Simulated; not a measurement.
# Ga: response to strain

Aim: deform Ga (equal xy, yz and zx engineering shear strains of -1 %) and compute stress, forces and field gradients with LAPW, PAW and all-electron datasets made for the crystal.

Method: DFT PBEsol, scalar-relativistic.

## 1. The starting structure

It takes space group C2/c (No. 15, monoclinic). The conventional cell has a = 2.766 Å, b = 8.053 Å, c = 3.332 Å, α = 90.00°, β = 92.02°, γ = 90.00°. Around Ga (site symmetry 2) lie 8 Ga at 2.69 to 2.92 Å.

Coordinates:

```
Ga
1.0
     1.38300   -4.02650    0.00000
     1.38300    4.02650    0.00000
    -0.11745    0.00000    3.32993
Ga
2
Direct
  0.86900 0.13100 0.25000
  0.13100 0.86900 0.75000
```

Atoms are numbered in the order of the input: Ga1, Ga2.

## 2. The deformed structure

Space group C2/c before, P-1 after.

## 3. LAPW, all electrons

The input, input.yaml:

```yaml
crystal:
  lattice:
    - [1.4031325, -4.033415, 0.0132175]
    - [1.3628675, 4.019585, -0.0270475]
    - [-0.13409965, -0.0160624, 3.33051725]
  atoms:
    - { symbol: Ga, position: [0.869, 0.131, 0.25] }
    - { symbol: Ga, position: [0.131, 0.869, 0.75] }
kpoints:
  mp_grid: { grid: [14, 14, 11] }
  band_path:
    path:
      - [0.0, 0.0, 0.0]
      - [0.5, -0.5, 0.0]
      - [0.0, 0.0, 0.5]
      - [0.0, 0.0, 0.0]
      - [-0.5, 0.0, 0.0]
      - [0.0, -0.5, 0.5]
      - [0.0, 0.0, 0.0]
      - [-0.5, 0.0, 0.5]
      - [0.0, -0.5, 0.0]
    npoints: 5
scf:
  occupations: { method: fermi_dirac, width: 0.03 }
hamiltonian:
  xc: pbesol
  pseudopotentials: { kind: all_electron, lapw: { basis_error: 0.0005 } }
output:
  forces: true
  stress: true
  eigenvalues: true
```

Started as:

```console
$ dft run input.yaml --threads 1 --pin off --max-ram 3072MiB --backend cpu --events-out ev --progress --plain --runs-dir out
```

What it wrote:

```text
LAPW: plane waves up to 8.570 Å⁻¹, error target 5.0e-4 eV per atom; small_component_spin mean_spin; Ga in spheres of 1.338 Å, 21 of its electrons in bands, Dirac shells []
Engine: dft
Pseudopotentials: kind: all_electron
Pseudopotential: Ga, LAPW, valence charge 21, Koelling and Harmon's equation, gaussian nucleus
Functional definition: PBEsol
  exchange = pbesol_x
  correlation = pbesol_c
Crystal: 2 atoms, lattice volume = 37.084 Å³
Basis set: ecut = 279.80251025361457 eV, 391 PW (Γ), FFT grids on a1+a2, a2, a3, exchange–correlation at level 2
Bands: 26, of which v1, the nominal top of the filled ones, is band 21 counted from 1 (20 counted from 0)
Symmetry: 2 space group operations
Space group: P-1 (ITA 2), of the structure as read, at distance tolerance 3.3e-5 Å
k-points: 1080 of 2156
Non-local potential: Ga, projectors of the file, none
Initial density: superposition of atomic densities (chi_scale 0.1, normalization cell)
Initial wavefunctions: plane waves of lowest kinetic energy (no species holds an atomic orbital)
Functional: x = pbesol(κ = 0.804, μ = 0.12345679012345678), c = pbesol(β = 0.046)
iter 1 solved again at ethr=8.76e-5 eV; its pass at ethr=1.00e-1 eV (dr2=3.68e-2 eV) is discarded
SCF iter   1: F=—  HF=-105720.141527 eV  |F-HF|=—  |Δ(HF+E_count)|=         —  Δρ=1.27e-2  dr2=3.69e-2  ethr=8.76e-5  ⟨swp⟩=3.0  Hψ=189008  notcnv=0
preconditioner: auto → Kerker (q_TF=auto, 2.785 Å⁻¹)  [metal: Δε(μ)=0.008 eV  Ē_g=17.590 eV  σ=0.030 eV  W_gap=0.07  n_scr=12 (ndim 8)  ℏωp=31.1 eV  f_vac=0.000  D(μ)=0.61/eV (n_scr^D=2)]
SCF iter   2: F=—  HF=-105720.075106 eV  |F-HF|=—  |Δ(HF+E_count)|=   6.64e-2  Δρ=7.37e-3  dr2=1.42e-2  ethr=8.76e-5  ⟨swp⟩=2.0  Hψ=84269  notcnv=0
SCF iter   3: F=—  HF=-105720.062224 eV  |F-HF|=—  |Δ(HF+E_count)|=   1.29e-2  Δρ=5.49e-3  dr2=8.20e-3  ethr=3.39e-5  ⟨swp⟩=2.0  Hψ=78952  notcnv=0
SCF iter   4: F=—  HF=-105720.060507 eV  |F-HF|=—  |Δ(HF+E_count)|=   1.72e-3  Δρ=3.07e-3  dr2=2.75e-3  ethr=1.95e-5  ⟨swp⟩=2.0  Hψ=78949  notcnv=0
iter 5 solved again at ethr=4.06e-7 eV; its pass at ethr=6.55e-6 eV (dr2=1.70e-4 eV) is discarded
SCF iter   5: F=—  HF=-105720.060189 eV  |F-HF|=—  |Δ(HF+E_count)|=   3.19e-4  Δρ=7.29e-4  dr2=1.70e-4  ethr=4.06e-7  ⟨swp⟩=2.0  Hψ=136301  notcnv=0
SCF iter   6: F=—  HF=-105720.060174 eV  |F-HF|=—  |Δ(HF+E_count)|=   1.46e-5  Δρ=9.01e-5  dr2=3.00e-6  ethr=4.05e-7  ⟨swp⟩=2.0  Hψ=78950  notcnv=0
SCF iter   7: F=—  HF=-105720.060174 eV  |F-HF|=—  |Δ(HF+E_count)|=   3.13e-7  Δρ=1.40e-5  dr2=1.07e-7  ethr=7.14e-9  ⟨swp⟩=2.0  Hψ=78950  notcnv=0
SCF iter   8: F=-105720.060174 eV  HF=-105720.060174 eV  |F-HF|=2.44e-9  |Δ(HF+E_count)|=   1.07e-8  Δρ=3.66e-6  dr2=6.77e-9  ethr=2.55e-10  ⟨swp⟩=2.0  Hψ=78960  notcnv=0
SCF 1 converged in 8 iterations: F = -105720.060174 eV  dr2 = 6.77e-9
NSCF: frozen V_eff on 41 k-points
SCF converged after 8 iterations
Free energy (F): -105720.060174 eV
Harris-Foulkes:  -105720.060174 eV  (|F-HF|=2.44e-9)
Internal energy: -105720.058351 eV  (E = F + TS)
E sigma→0 (E₀):  -105720.059262 eV
Entropy (-TS):   -0.001823 eV (-0.912 meV/atom)
Fermi energy:    11.834372 eV
--- Per-component energies (eV) ---
  E_band       = -1532.077043
  E_kinetic    = 107786.772317
  E_xc         = -4037.644466
  E_electrostatic = -209469.186202  (all electrons and nuclei)
  E_smearing   = -0.001823  (= −TS)
  E_closure    = 0.000000  (closes the sum)
  E_atoms      = -105713.412254  (free atoms, spherical and without spin; not in F)
  Σ components = -105720.060174   (vs F -105720.060174, Δ=0.00e0)
  Basis errors (estimates in eV, not in F): energy 1.6e-4 per atom: plane waves 1.5e-4 (8.0e-5 summed), levels above the bands 9.0e-101, relativity 3.8e-9, radial functions 1.6e-5, core shells 1.2e-10; eigenvalues (radial functions only) 2.9e-7; not estimated: angular momenta, meshes, grids; target (lapw.basis_error) 5.0e-4; muffin-tin radii Ga 1.338 Å
--- Forces (eV/Å), atoms counted from 1 ---
  atom   1  Ga    -0.00336515     0.17786169     0.00622605
  atom   2  Ga     0.00336515    -0.17786169    -0.00622605
  max |Σ_I F_I| component: 0.00e0 eV/Å
--- Stress (GPa, compression-positive) ---
       -1.935294       0.354873       0.135585
        0.354873      -1.618220       0.499960
        0.135585       0.499960      -1.906796
  P = ⅓ Tr σ = -1.8201 GPa (-18.201 kbar)
--- Band table (eV; the first three rows and the last of 1080) ---
  k-point 0: bands = ["-131.5488", "-131.5479", "-82.4639", "-82.4593", "-82.4442", "-82.4433", "-82.4429", "-82.4365", "-3.2644", "-3.2541", "-3.2187", "-3.1964", "-2.9192", "-2.9174", "-2.8898", "-2.8851", "-2.8706", "-2.7342", "0.6012", "9.7406", "10.2097", "13.4614", "17.2504", "21.5215", "21.9369", "22.2502"]
  k-point 1: bands = ["-131.5488", "-131.5480", "-82.4638", "-82.4594", "-82.4441", "-82.4433", "-82.4429", "-82.4366", "-3.2715", "-3.2398", "-3.2185", "-3.1832", "-2.9378", "-2.9353", "-2.8746", "-2.8703", "-2.8690", "-2.7477", "0.7148", "9.8663", "10.0425", "12.6933", "18.4933", "20.9899", "21.4076", "21.6450"]
  k-point 2: bands = ["-131.5487", "-131.5480", "-82.4636", "-82.4598", "-82.4438", "-82.4431", "-82.4429", "-82.4371", "-3.2789", "-3.2188", "-3.2056", "-3.1511", "-2.9653", "-2.9615", "-2.8819", "-2.8485", "-2.8458", "-2.7844", "1.0566", "9.1628", "10.2746", "12.0412", "19.2224", "19.5822", "20.9231", "21.8990"]
  k-point 1079: bands = ["-131.5484", "-131.5483", "-82.4625", "-82.4623", "-82.4434", "-82.4431", "-82.4403", "-82.4391", "-3.2286", "-3.2042", "-3.1384", "-3.1286", "-2.9405", "-2.9352", "-2.9087", "-2.9016", "-2.8920", "-2.8752", "5.4634", "5.8240", "7.5081", "7.8412", "22.0993", "23.1246", "23.4614", "23.7268"]
```

Wall time 4 min (1 thread of Arm Neoverse V1, shared host); peak memory 2.4 GiB.

Read from it: pressure -1.82 GPa; no gap; largest force 0.178 eV/Å.

## 4. PAW with frozen cores

The input, input.yaml:

```yaml
crystal:
  lattice:
    - [1.4031325, -4.033415, 0.0132175]
    - [1.3628675, 4.019585, -0.0270475]
    - [-0.13409965, -0.0160624, 3.33051725]
  atoms:
    - { symbol: Ga, position: [0.869, 0.131, 0.25] }
    - { symbol: Ga, position: [0.131, 0.869, 0.75] }
kpoints:
  mp_grid: { grid: [14, 14, 11] }
scf:
  occupations: { method: fermi_dirac, width: 0.03 }
hamiltonian:
  xc: pbesol
  pseudopotentials: { kind: paw }
output:
  forces: true
  stress: true
  eigenvalues: true
  efg: { contact_densities: true }
  write_density: true
  write_potential: true
  elf: true
  volumetric_format: npy
```

Started as:

```console
$ dft run input.yaml --threads 1 --pin off --max-ram 3072MiB --backend cpu --events-out ev --progress --plain --runs-dir out
```

What it wrote:

```text
[... 1 set-up line as earlier in the session ...]
Pseudopotentials: kind: paw
Pseudopotential: Ga, paw, valence charge 13, recommended cutoff 420 eV (normal)
[... 3 set-up lines as earlier in the session ...]
Crystal: 2 atoms, lattice volume = 37.084 Å³
Basis set: ecut = 420 eV, 717 PW (Γ), exchange–correlation on 60×60×48 points (8 copies of the dense FFT grid, shifted against one another)
Bands: 17, of which v1, the nominal top of the filled ones, is band 13 counted from 1 (12 counted from 0)
[... 2 set-up lines as earlier in the session ...]
k-points: 1080 of 2156
Non-local potential: Ga, projectors of the file, l = 0: 2, l = 1: 2, l = 2: 3, l = 3: 1
PAW form: soft (Blöchl's): semilocal exchange-correlation on the pseudo side does not see the compensation charge
PAW frozen core: Ga, regenerated for the run's functional, and the local potential with it (the file was generated under x = pbe(κ = 0.804, μ = 0.2195149727645171), c = pbe(β = 0.06672455060314922))
PAW one-centre angular grid: Ga, 590 points (default); XC on 64 Gauss nodes
Initial density: superposition of atomic densities (neutral atoms: chi_scale 0, normalization atom), corrected by the library's trained network
Initial wavefunctions: pseudopotential atomic-orbital guess
[... 1 set-up line as earlier in the session ...]
SCF iter   1: F=—  HF=-7486.373475 eV  |F-HF|=—  |Δ(HF+E_count)|=         —  Δρ=2.11e-3  dr2=1.37e-3  ethr=1.77e-3  ⟨swp⟩=5.9  Hψ=88418  notcnv=0
preconditioner: auto → Kerker (q_TF=auto, 2.572 Å⁻¹)  [metal: Δε(μ)=0.007 eV  Ē_g=17.144 eV  σ=0.030 eV  W_gap=0.06  n_scr=12 (ndim 8)  ℏωp=31.1 eV  f_vac=0.000  D(μ)=0.61/eV (n_scr^D=2)]
SCF iter   2: F=—  HF=-7486.372130 eV  |F-HF|=—  |Δ(HF+E_count)|=   1.34e-3  Δρ=1.11e-3  dr2=5.10e-4  ethr=5.27e-6  ⟨swp⟩=2.0  Hψ=39473  notcnv=0  defer=35
SCF iter   3: F=—  HF=-7486.372063 eV  |F-HF|=—  |Δ(HF+E_count)|=   6.70e-5  Δρ=4.48e-4  dr2=1.30e-4  ethr=1.96e-6  ⟨swp⟩=1.1  Hψ=18432  notcnv=0  defer=35
SCF iter   4: F=—  HF=-7486.372034 eV  |F-HF|=—  |Δ(HF+E_count)|=   2.92e-5  Δρ=1.06e-4  dr2=7.96e-6  ethr=4.99e-7  ⟨swp⟩=2.9  Hψ=32070  notcnv=0  defer=35
SCF iter   5: F=—  HF=-7486.372029 eV  |F-HF|=—  |Δ(HF+E_count)|=   4.23e-6  Δρ=1.33e-4  dr2=3.08e-6  ethr=3.06e-8  ⟨swp⟩=2.0  Hψ=32298  notcnv=0  defer=35
SCF iter   6: F=—  HF=-7486.372027 eV  |F-HF|=—  |Δ(HF+E_count)|=   2.37e-6  Δρ=1.67e-5  dr2=8.22e-8  ethr=3.85e-10  ⟨swp⟩=7.1  Hψ=123878  notcnv=0
SCF iter   7: F=-7486.372027 eV  HF=-7486.372027 eV  |F-HF|=3.00e-8  |Δ(HF+E_count)|=   8.65e-8  Δρ=1.05e-5  dr2=1.88e-8  ethr=3.16e-10  ⟨swp⟩=9.0  Hψ=132509  notcnv=0
SCF 1 converged in 7 iterations: F = -7486.372027 eV  dr2 = 1.88e-8
SCF converged after 7 iterations
Free energy (F): -7486.372027 eV
Harris-Foulkes:  -7486.372027 eV  (|F-HF|=3.00e-8)
Internal energy: -7486.370202 eV  (E = F + TS)
E sigma→0 (E₀):  -7486.371115 eV
Entropy (-TS):   -0.001825 eV (-0.912 meV/atom)
Fermi energy:    9.738456 eV
--- Per-component energies (eV) ---
  E_band       = -71.132932
  E_kinetic    = 230.302255
  E_local      = -3589.524903  (includes V_loc(G=0)·N_el)
  E_nonlocal   = 847.099295
  E_hartree    = 1685.159787
  E_xc         = -137.881359
  E_vxc        = -116.955931  (∫ρ·V_xc dr)
  E_paw        = -3893.023436  (= ΣΔE_a)
  E_vpaw       = -812.383700  (= ΣTr[D̂ρ^β])
  E_aug_tail   = -0.000223  (compensation charges beyond the density's cutoff)
  E_ewald      = -2630.227573
  E_core_change = 1.725956  (= ΣΔE_core)
  E_smearing   = -0.001825  (= −TS)
  E_closure    = 0.000000  (closes the sum)
  Σ components = -7486.372027   (vs F -7486.372027, Δ=0.00e0)
--- Forces (eV/Å), atoms counted from 1 ---
  atom   1  Ga    -0.00333841     0.17846919     0.00627708
  atom   2  Ga     0.00333841    -0.17846919    -0.00627708
  max |Σ_I F_I| component: 0.00e0 eV/Å
--- Stress (GPa, compression-positive) ---
       -1.967555       0.353881       0.135107
        0.353881      -1.647638       0.499511
        0.135107       0.499511      -1.938289
  P = ⅓ Tr σ = -1.8512 GPa (-18.512 kbar)
--- PAW observables at the nuclei: V_zz in 10²¹ V/m², potentials from the cell's mean, atoms counted from 1 ---
  atom   1  Ga V_zz =    +2.645755   η = 0.5126   by run symmetry: allowed
            electrostatic potential = -4133.091919 V   contact ρ = 187069.596810 e/Å³
  atom   2  Ga V_zz =    +2.645755   η = 0.5126   by run symmetry: allowed
            electrostatic potential = -4133.091919 V   contact ρ = 187069.596810 e/Å³
--- Band table (eV; the first three rows and the last of 1080) ---
  k-point 0: bands = ["-5.3676", "-5.3575", "-5.3218", "-5.2989", "-5.0223", "-5.0207", "-4.9926", "-4.9888", "-4.9740", "-4.8379", "-1.4935", "7.6451", "8.1133", "11.3647", "15.1545", "19.4186", "19.8331"]
  k-point 1: bands = ["-5.3746", "-5.3432", "-5.3215", "-5.2858", "-5.0411", "-5.0384", "-4.9780", "-4.9735", "-4.9724", "-4.8514", "-1.3800", "7.7708", "7.9461", "10.5972", "16.3965", "18.8883", "19.3062"]
  k-point 2: bands = ["-5.3820", "-5.3218", "-5.3091", "-5.2538", "-5.0686", "-5.0646", "-4.9854", "-4.9518", "-4.9491", "-4.8880", "-1.0384", "7.0665", "8.1791", "9.9452", "17.1232", "17.4825", "18.8251"]
  k-point 1079: bands = ["-5.3314", "-5.3071", "-5.2417", "-5.2319", "-5.0441", "-5.0384", "-5.0121", "-5.0050", "-4.9952", "-4.9781", "3.3675", "3.7283", "5.4121", "5.7456", "19.9963", "21.0205", "21.3559"]
```

It took 59 s on 1 thread of Arm Neoverse V1, shared host; peak memory 0.76 GiB.

Result: pressure -1.85 GPa; no gap; largest force 0.179 eV/Å; Vzz Ga1 2.65 (η = 0.51) (10²¹ V/m²).

Density in a lattice plane of the grid's cell (edges 4.27 and 3.33 Å, at 0.131 of the third edge), which holds Ga.

Ten even steps from ' ' (0.08 e/Å³) to '@' (43.23 e/Å³):
```
                                                
                                                
                                                
                                                
                                                
                                                
                                                
                                                
                                                
                                        ..::..  
                                      ::++**==..
                                    ..--##@@##::
                                      ::++**==..
                                        ......  
                                                
                                                
```
Columns run along the first of these edges and rows up along the second, over one cell in 24 and 16 even steps from the bottom left corner. Atoms in the plane (fractional): Ga at (0.87, 0.25).

ELF in the same plane.

Values, 10 rows by 12 columns:
```
0.38 0.45 0.37 0.30 0.29 0.29 0.32 0.40 0.36 0.30 0.28 0.30
0.35 0.42 0.33 0.28 0.25 0.28 0.30 0.39 0.34 0.26 0.23 0.26
0.34 0.42 0.33 0.29 0.25 0.28 0.30 0.38 0.33 0.25 0.22 0.25
0.38 0.45 0.37 0.30 0.29 0.29 0.32 0.38 0.34 0.30 0.27 0.29
0.32 0.42 0.43 0.34 0.29 0.29 0.33 0.35 0.32 0.28 0.26 0.27
0.27 0.35 0.42 0.34 0.27 0.25 0.27 0.33 0.28 0.23 0.13 0.14
0.17 0.32 0.39 0.29 0.18 0.16 0.23 0.31 0.27 0.13 0.09 0.08
0.17 0.32 0.40 0.30 0.20 0.18 0.24 0.31 0.28 0.13 0.09 0.08
0.27 0.35 0.43 0.35 0.29 0.28 0.30 0.35 0.29 0.23 0.13 0.14
0.31 0.44 0.44 0.33 0.29 0.29 0.36 0.39 0.33 0.28 0.28 0.29
```
Columns run along the first of these edges and rows up along the second, over one cell in 12 and 10 even steps from the bottom left corner. Atoms in the plane (fractional): Ga at (0.87, 0.25).

Both are smooth fields of the valence electrons: close to the nuclei they are not physical.

Maxima of ELF outside the ion cores: 0.50 on the Ga–Ga line, 1.3 Å from Ga.

(Part 1 of 2 ends here.)
